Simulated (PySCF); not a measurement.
# CdSi (triplet): the SCF solver's settings

Do solver options change the result for CdSi (triplet), or only the number of cycles?

The runs use PySCF 2.14.0; each script names its method and basis.

8 further runs of the same task are left out: 2 for a known fault of the program, 6 that didn't finish.

## Step 1: The starting structure

CdSi (triplet): 2 atoms, charge 0, spin multiplicity 3.

Bond lengths: Cd1–Si2 2.389 Å.

## Step 2: Base script

Input file input.py:

```python
from pyscf import gto, dft

mol = gto.M(
    atom='Cd 0 0 0; Si 0 0 2.389',
    basis='lanl2dz',
    ecp={'Cd': 'lanl2dz', 'Si': 'lanl2dz'},
    charge=0,
    spin=2,
    verbose=4,
)
mf = dft.UKS(mol, xc='pw6b95')
mf.kernel()
mf.dip_moment()
print('orbital energies (hartree):', [e[max(0, n-3):n+3].round(4) for e, n in zip(mf.mo_energy, mol.nelec)])
```

Launch:

```console
> OMP_NUM_THREADS=1 python input.py
```

The log of this run is left out.

It gives: E(SCF) = -51.902774 Eh, 11 cycles, ⟨S²⟩ = 2.030, μ = 2.86 D.

The bond length is a typed value, not an optimised one. The triplet is typed in the script; nothing here shows that it is the ground state.

## Step 3: Level shift 0.5 hartree

Run 1 changes level shift: none → 0.5 hartree.

Changes to input.py since step 2:

```diff
@@ -11,2 +11,3 @@
 mf = dft.UKS(mol, xc='pw6b95')
+mf.level_shift = 0.5
 mf.kernel()
```

Launch:

```console
> OMP_NUM_THREADS=1 python input.py
```

Output (excerpt; [...] marks lines left out):

```text
PySCF version 2.14.0

[INPUT] verbose = 4
[INPUT] num. atoms = 2
[INPUT] num. electrons = 16
[INPUT] charge = 0
[INPUT] spin (= nelec alpha-beta = 2S) = 2
[INPUT] symmetry False subgroup None
[INPUT] Mole.unit = angstrom
[INPUT] Symbol           X                Y                Z      unit          X                Y                Z       unit  Magmom
[INPUT]  1 Cd     0.000000000000   0.000000000000   0.000000000000 AA    0.000000000000   0.000000000000   0.000000000000 Bohr   0.0
[INPUT]  2 Si     0.000000000000   0.000000000000   2.389000000000 AA    0.000000000000   0.000000000000   4.514555711586 Bohr   0.0

nuclear repulsion = 10.6322754810214
number of shells = 10
number of NR pGTOs = 44
number of NR cGTOs = 26
basis = lanl2dz
ecp = {'Cd': 'lanl2dz', 'Si': 'lanl2dz'}

******** <class 'pyscf.dft.uks.UKS'> ********
method = UKS
initial guess = minao
damping factor = 0
level_shift factor = 0.5
DIIS = <class 'pyscf.scf.diis.CDIIS'>
diis_start_cycle = 1
diis_space = 8
diis_damp = 0
SCF conv_tol = 1e-09
SCF conv_tol_grad = None
SCF max_cycles = 50
direct_scf = True
direct_scf_tol = 1e-13
number electrons alpha = 9  beta = 7
XC library pyscf.dft.libxc version 7.0.0
    S. Lehtola, C. Steigemann, M. J.T. Oliveira, and M. A.L. Marques.,  SoftwareX 7, 1–5 (2018)
XC functionals = pw6b95
    Y. Zhao and D. G. Truhlar.,  J. Phys. Chem. A 109, 5656 (2005)
radial grids:
    Treutler-Ahlrichs [JCP 102, 346 (1995); DOI:10.1063/1.469408] (M4) radial grids

becke partition: Becke, JCP 88, 2547 (1988); DOI:10.1063/1.454033
pruning grids: <function nwchem_prune>
grids dens level: 3
symmetrized grids: False
atomic radii adjust function: <function treutler_atomic_radii_adjust>
small_rho_cutoff = 0
Set gradient conv threshold to 3.16228e-05
tot grids = 41576
init E= -48.8511241276518
[... the frontier-level lines of each cycle are left out ...]

cycle= 1 E= -51.8372574439428  delta_E= -2.99  |g|= 0.367  |ddm|= 2.53
cycle= 2 E= -51.8917844548362  delta_E= -0.0545  |g|= 0.0711  |ddm|= 0.307
cycle= 3 E= -51.897524777764  delta_E= -0.00574  |g|= 0.0333  |ddm|= 0.131
cycle= 4 E= -51.8997759304582  delta_E= -0.00225  |g|= 0.0223  |ddm|= 0.0864
cycle= 5 E= -51.901069960912  delta_E= -0.00129  |g|= 0.0156  |ddm|= 0.0669
cycle= 6 E= -51.9017711100817  delta_E= -0.000701  |g|= 0.0112  |ddm|= 0.0436
cycle= 7 E= -51.9021662849599  delta_E= -0.000395  |g|= 0.00834  |ddm|= 0.0308
cycle= 8 E= -51.9024058656955  delta_E= -0.00024  |g|= 0.00633  |ddm|= 0.0226
cycle= 9 E= -51.9025467333264  delta_E= -0.000141  |g|= 0.00482  |ddm|= 0.0163
cycle= 10 E= -51.9026341271298  delta_E= -8.74e-05  |g|= 0.00378  |ddm|= 0.0129
[... 12 lines of further cycles left out ...]
cycle= 23 E= -51.9027739635393  delta_E= -1.1e-07  |g|= 0.000126  |ddm|= 0.000528
cycle= 24 E= -51.902774025643  delta_E= -6.21e-08  |g|= 9.45e-05  |ddm|= 0.000387
cycle= 25 E= -51.9027740617054  delta_E= -3.61e-08  |g|= 7.12e-05  |ddm|= 0.000295
cycle= 26 E= -51.9027740828234  delta_E= -2.11e-08  |g|= 5.41e-05  |ddm|= 0.000227
cycle= 27 E= -51.9027740951707  delta_E= -1.23e-08  |g|= 4.12e-05  |ddm|= 0.000173
cycle= 28 E= -51.9027741025043  delta_E= -7.33e-09  |g|= 3.15e-05  |ddm|= 0.000134
cycle= 29 E= -51.9027741068281  delta_E= -4.32e-09  |g|= 2.41e-05  |ddm|= 0.000104
cycle= 30 E= -51.9027741094148  delta_E= -2.59e-09  |g|= 1.86e-05  |ddm|= 8.19e-05
cycle= 31 E= -51.9027741109235  delta_E= -1.51e-09  |g|= 1.43e-05  |ddm|= 6.3e-05
cycle= 32 E= -51.9027741118039  delta_E= -8.8e-10  |g|= 1.09e-05  |ddm|= 4.84e-05
Extra cycle  E= -51.9027741125349  delta_E= -7.31e-10  |g|= 5.5e-06  |ddm|= 6.33e-05
converged SCF energy = -51.9027741125349  <S^2> = 2.0300196  2S+1 = 3.0199467
Dipole moment(X, Y, Z, Debye): -0.00000,  0.00000, -2.86012
orbital energies (hartree): [array([-0.2612, -0.199 , -0.199 , -0.1009, -0.0171, -0.0171]), array([-0.6739, -0.4035, -0.2398, -0.0872, -0.0852, -0.0852])]
```

Run time: 5.7 s. Hardware: 1 thread of Arm Neoverse V1, shared host.

This run: E(SCF) = -51.902774 Eh (no change), 32 cycles, ⟨S²⟩ = 2.030, μ = 2.86 D.

## Step 4: Point-group symmetry on

Run 2 changes point-group symmetry: off → on.

Changes to input.py since step 2:

```diff
@@ -8,2 +8,3 @@
     spin=2,
+    symmetry=True,
     verbose=4,
```

Launch:

```console
> OMP_NUM_THREADS=1 python input.py
```

Output (excerpt; [...] marks lines left out):

```text
[lines on the frontier levels of each cycle are left out]
[... 7 set-up lines left out, the same as in an earlier log ...]
[INPUT] symmetry True subgroup None
[... 6 set-up lines left out, the same as in an earlier log ...]
point group symmetry = Coov
symmetry origin: [0.         0.         1.01941581]
symmetry axis x: [1. 0. 0.]
symmetry axis y: [0. 1. 0.]
symmetry axis z: [0. 0. 1.]
num. orbitals of irrep A1 = 10
num. orbitals of irrep E1x = 6
num. orbitals of irrep E1y = 6
num. orbitals of irrep E2x = 2
num. orbitals of irrep E2y = 2
[... 6 set-up lines left out, the same as in an earlier log ...]
******** <class 'pyscf.dft.uks_symm.SymAdaptedUKS'> ********
method = SymAdaptedUKS
[... 2 set-up lines left out, the same as in an earlier log ...]
level_shift factor = 0
[... 20 set-up lines left out, the same as in an earlier log ...]
symmetrized grids: True
[... 2 set-up lines left out, the same as in an earlier log ...]
Freeze 0 electrons in irreps []
    16 free electrons in irreps A1 E1x E1y E2x E2y
[... 2 set-up lines left out, the same as in an earlier log ...]
init E= -48.8511241276518

cycle= 1 E= -51.4506565706642  delta_E= -2.6  |g|= 0.965  |ddm|= 2.71
cycle= 2 E= -51.7704976412297  delta_E= -0.32  |g|= 0.46  |ddm|=  1.4
cycle= 3 E= -51.9010110606538  delta_E= -0.131  |g|= 0.0302  |ddm|= 0.55
cycle= 4 E= -51.9006819014179  delta_E= 0.000329  |g|= 0.0347  |ddm|= 0.112
cycle= 5 E= -51.9026253559726  delta_E= -0.00194  |g|= 0.00357  |ddm|= 0.0672
cycle= 6 E= -51.902708096973  delta_E= -8.27e-05  |g|= 0.00202  |ddm|= 0.018
cycle= 7 E= -51.9027564845463  delta_E= -4.84e-05  |g|= 0.00108  |ddm|= 0.0179
cycle= 8 E= -51.9027732447212  delta_E= -1.68e-05  |g|= 0.000314  |ddm|= 0.0154
cycle= 9 E= -51.9027741099562  delta_E= -8.65e-07  |g|= 2.48e-05  |ddm|= 0.00385
cycle= 10 E= -51.9027741129774  delta_E= -3.02e-09  |g|= 3.65e-06  |ddm|= 0.000226
cycle= 11 E= -51.9027741130095  delta_E= -3.21e-11  |g|= 7.71e-07  |ddm|= 1.44e-05
Extra cycle  E= -51.9027741130108  delta_E= -1.35e-12  |g|= 5.5e-07  |ddm|= 2.52e-06
converged SCF energy = -51.9027741130108  <S^2> = 2.0300661  2S+1 = 3.0199775
Dipole moment(X, Y, Z, Debye):  0.00000,  0.00000, -2.85999
orbital energies (hartree): [array([-0.2612, -0.199 , -0.199 , -0.1009, -0.0171, -0.0171]), array([-0.6739, -0.4035, -0.2398, -0.0872, -0.0852, -0.0852])]
```

It took 2.7 s on 1 thread of Arm Neoverse V1, shared host.

Result: E(SCF) = -51.902774 Eh (no change), 11 cycles, ⟨S²⟩ = 2.030, μ = 2.86 D.

## Step 5: Initial guess atom

Run 3 changes initial guess: minao → atom.

Changes to input.py since step 2:

```diff
@@ -11,2 +11,3 @@
 mf = dft.UKS(mol, xc='pw6b95')
+mf.init_guess = 'atom'
 mf.kernel()
```

Launch:

```console
> OMP_NUM_THREADS=1 python input.py
```

Output:

```text
[... 22 set-up lines left out, the same as in an earlier log ...]
initial guess = atom
[... 26 set-up lines left out, the same as in an earlier log ...]
Spherically averaged atomic HF for {'Cd', 'Si'}
[... 1 set-up line left out, the same as in an earlier log ...]
******** <class 'pyscf.scf.atom_hf.AtomSphAverageRHF'> ********
method = AtomSphAverageRHF
[... 12 set-up lines left out, the same as in an earlier log ...]
atom = Cd
[... 1 set-up line left out, the same as in an earlier log ...]
Initial guess from minao.
init E= -44.4270322313592
cycle= 1 E= -46.4780236931951  delta_E= -2.05  |g|=    0  |ddm|= 2.86
cycle= 2 E= -46.5621937563385  delta_E= -0.0842  |g|=    0  |ddm|= 0.674
cycle= 3 E= -46.5714298704857  delta_E= -0.00924  |g|=    0  |ddm|= 0.169
cycle= 4 E= -46.5714317776997  delta_E= -1.91e-06  |g|=    0  |ddm|= 0.00245
cycle= 5 E= -46.5714317798758  delta_E= -2.18e-09  |g|=    0  |ddm|= 4.86e-05
cycle= 6 E= -46.5714317802264  delta_E= -3.51e-10  |g|=    0  |ddm|= 1.49e-05
Extra cycle  E= -46.5714317804592  delta_E= -2.33e-10  |g|=    0  |ddm|= 3.67e-05
Atomic HF for atom  Cd  converged. SCF energy = -46.5714317804592

******** <class 'pyscf.scf.atom_hf.AtomSphAverageRHF'> ********
method = AtomSphAverageRHF
initial guess = minao
damping factor = 0
level_shift factor = 0
DIIS = <class 'pyscf.scf.diis.CDIIS'>
diis_start_cycle = 1
diis_space = 8
diis_damp = 0
SCF conv_tol = 1e-09
SCF conv_tol_grad = None
SCF max_cycles = 50
direct_scf = True
direct_scf_tol = 1e-13
atom = Si
Set gradient conv threshold to 3.16228e-05
Initial guess from minao.
init E= -2.33291560016427
cycle= 1 E= -3.44083322726555  delta_E= -1.11  |g|=    0  |ddm|=  2.2
cycle= 2 E= -3.44868241784912  delta_E= -0.00785  |g|=    0  |ddm|= 0.194
cycle= 3 E= -3.44873973472918  delta_E= -5.73e-05  |g|=    0  |ddm|= 0.0174
cycle= 4 E= -3.44874204922826  delta_E= -2.31e-06  |g|=    0  |ddm|= 0.003
cycle= 5 E= -3.44874204922845  delta_E= -1.87e-13  |g|=    0  |ddm|= 4.06e-07
Extra cycle  E= -3.44874204922853  delta_E= -8.26e-14  |g|=    0  |ddm|= 5.08e-07
Atomic HF for atom  Si  converged. SCF energy = -3.44874204922853

tot grids = 41576
init E= -51.8820187182546
[... the frontier-level lines of each cycle are left out ...]

cycle= 1 E= -51.8676031312575  delta_E= 0.0144  |g|= 0.14  |ddm|= 0.979
cycle= 2 E= -51.7795680945225  delta_E= 0.088  |g|= 0.277  |ddm|= 0.739
cycle= 3 E= -51.9023081509795  delta_E= -0.123  |g|= 0.0119  |ddm|= 0.471
cycle= 4 E= -51.9026047599035  delta_E= -0.000297  |g|= 0.00598  |ddm|= 0.0303
cycle= 5 E= -51.9026877685662  delta_E= -8.3e-05  |g|= 0.0024  |ddm|= 0.0144
cycle= 6 E= -51.9027515884487  delta_E= -6.38e-05  |g|= 0.00118  |ddm|= 0.0204
cycle= 7 E= -51.9027709901594  delta_E= -1.94e-05  |g|= 0.00048  |ddm|= 0.014
cycle= 8 E= -51.9027740505994  delta_E= -3.06e-06  |g|= 0.000111  |ddm|= 0.00704
cycle= 9 E= -51.9027741126272  delta_E= -6.2e-08  |g|= 1.31e-05  |ddm|= 0.00101
cycle= 10 E= -51.9027741130018  delta_E= -3.75e-10  |g|= 1.63e-06  |ddm|= 4.55e-05
Extra cycle  E= -51.9027741130098  delta_E= -7.98e-12  |g|= 6.17e-07  |ddm|= 6.3e-06
converged SCF energy = -51.9027741130098  <S^2> = 2.0300666  2S+1 = 3.0199779
Dipole moment(X, Y, Z, Debye):  0.00000,  0.00000, -2.85998
orbital energies (hartree): [array([-0.2612, -0.199 , -0.199 , -0.1009, -0.0171, -0.0171]), array([-0.6739, -0.4035, -0.2398, -0.0872, -0.0852, -0.0852])]
```

Wall time 2.6 s (1 thread of Arm Neoverse V1, shared host).

Outcome: E(SCF) = -51.902774 Eh (no change), 10 cycles, ⟨S²⟩ = 2.030, μ = 2.86 D.

## Step 6: All runs together

| run | E(SCF) (hartree) | from base (eV) | cycles | gap, α spin (eV) | SCF dipole (D) |
| --- | --- | --- | --- | --- | --- |
| base | -51.902774 | 0 | 11 | 2.67 | 2.86 |
| level shift 0.5 hartree | -51.902774 | 0.0000 | 32 | 2.67 | 2.86 |
| point-group symmetry on | -51.902774 | 0.0000 | 11 | 2.67 | 2.86 |
| initial guess atom | -51.902774 | 0.0000 | 10 | 2.67 | 2.86 |

Wall time on 1 thread of Arm Neoverse V1, shared host, start-up included: base 2.8 s; level shift 0.5 hartree 5.7 s; point-group symmetry on 2.7 s; initial guess atom 2.6 s.

Distance from each run's final energy (log10 hartree) by cycle:

| run | cycle 1 | cycle 2 | cycle 3 | cycle 5 | cycle 8 | cycle 12 |
| --- | --- | --- | --- | --- | --- | --- |
| base | -0.3 | -0.9 | -2.8 | -3.8 | -6.1 | done |
| level shift 0.5 hartree | -1.2 | -2.0 | -2.3 | -2.8 | -3.4 | -4.3 |
| point-group symmetry on | -0.3 | -0.9 | -2.8 | -3.8 | -6.1 | done |
| initial guess atom | -1.5 | -0.9 | -3.3 | -4.1 | -7.2 | done |

In words: No change of the SCF energy comes from level shift 0.5 hartree or point-group symmetry on or initial guess atom. The base needs 11 cycles and the run with level shift 0.5 hartree needs 32.
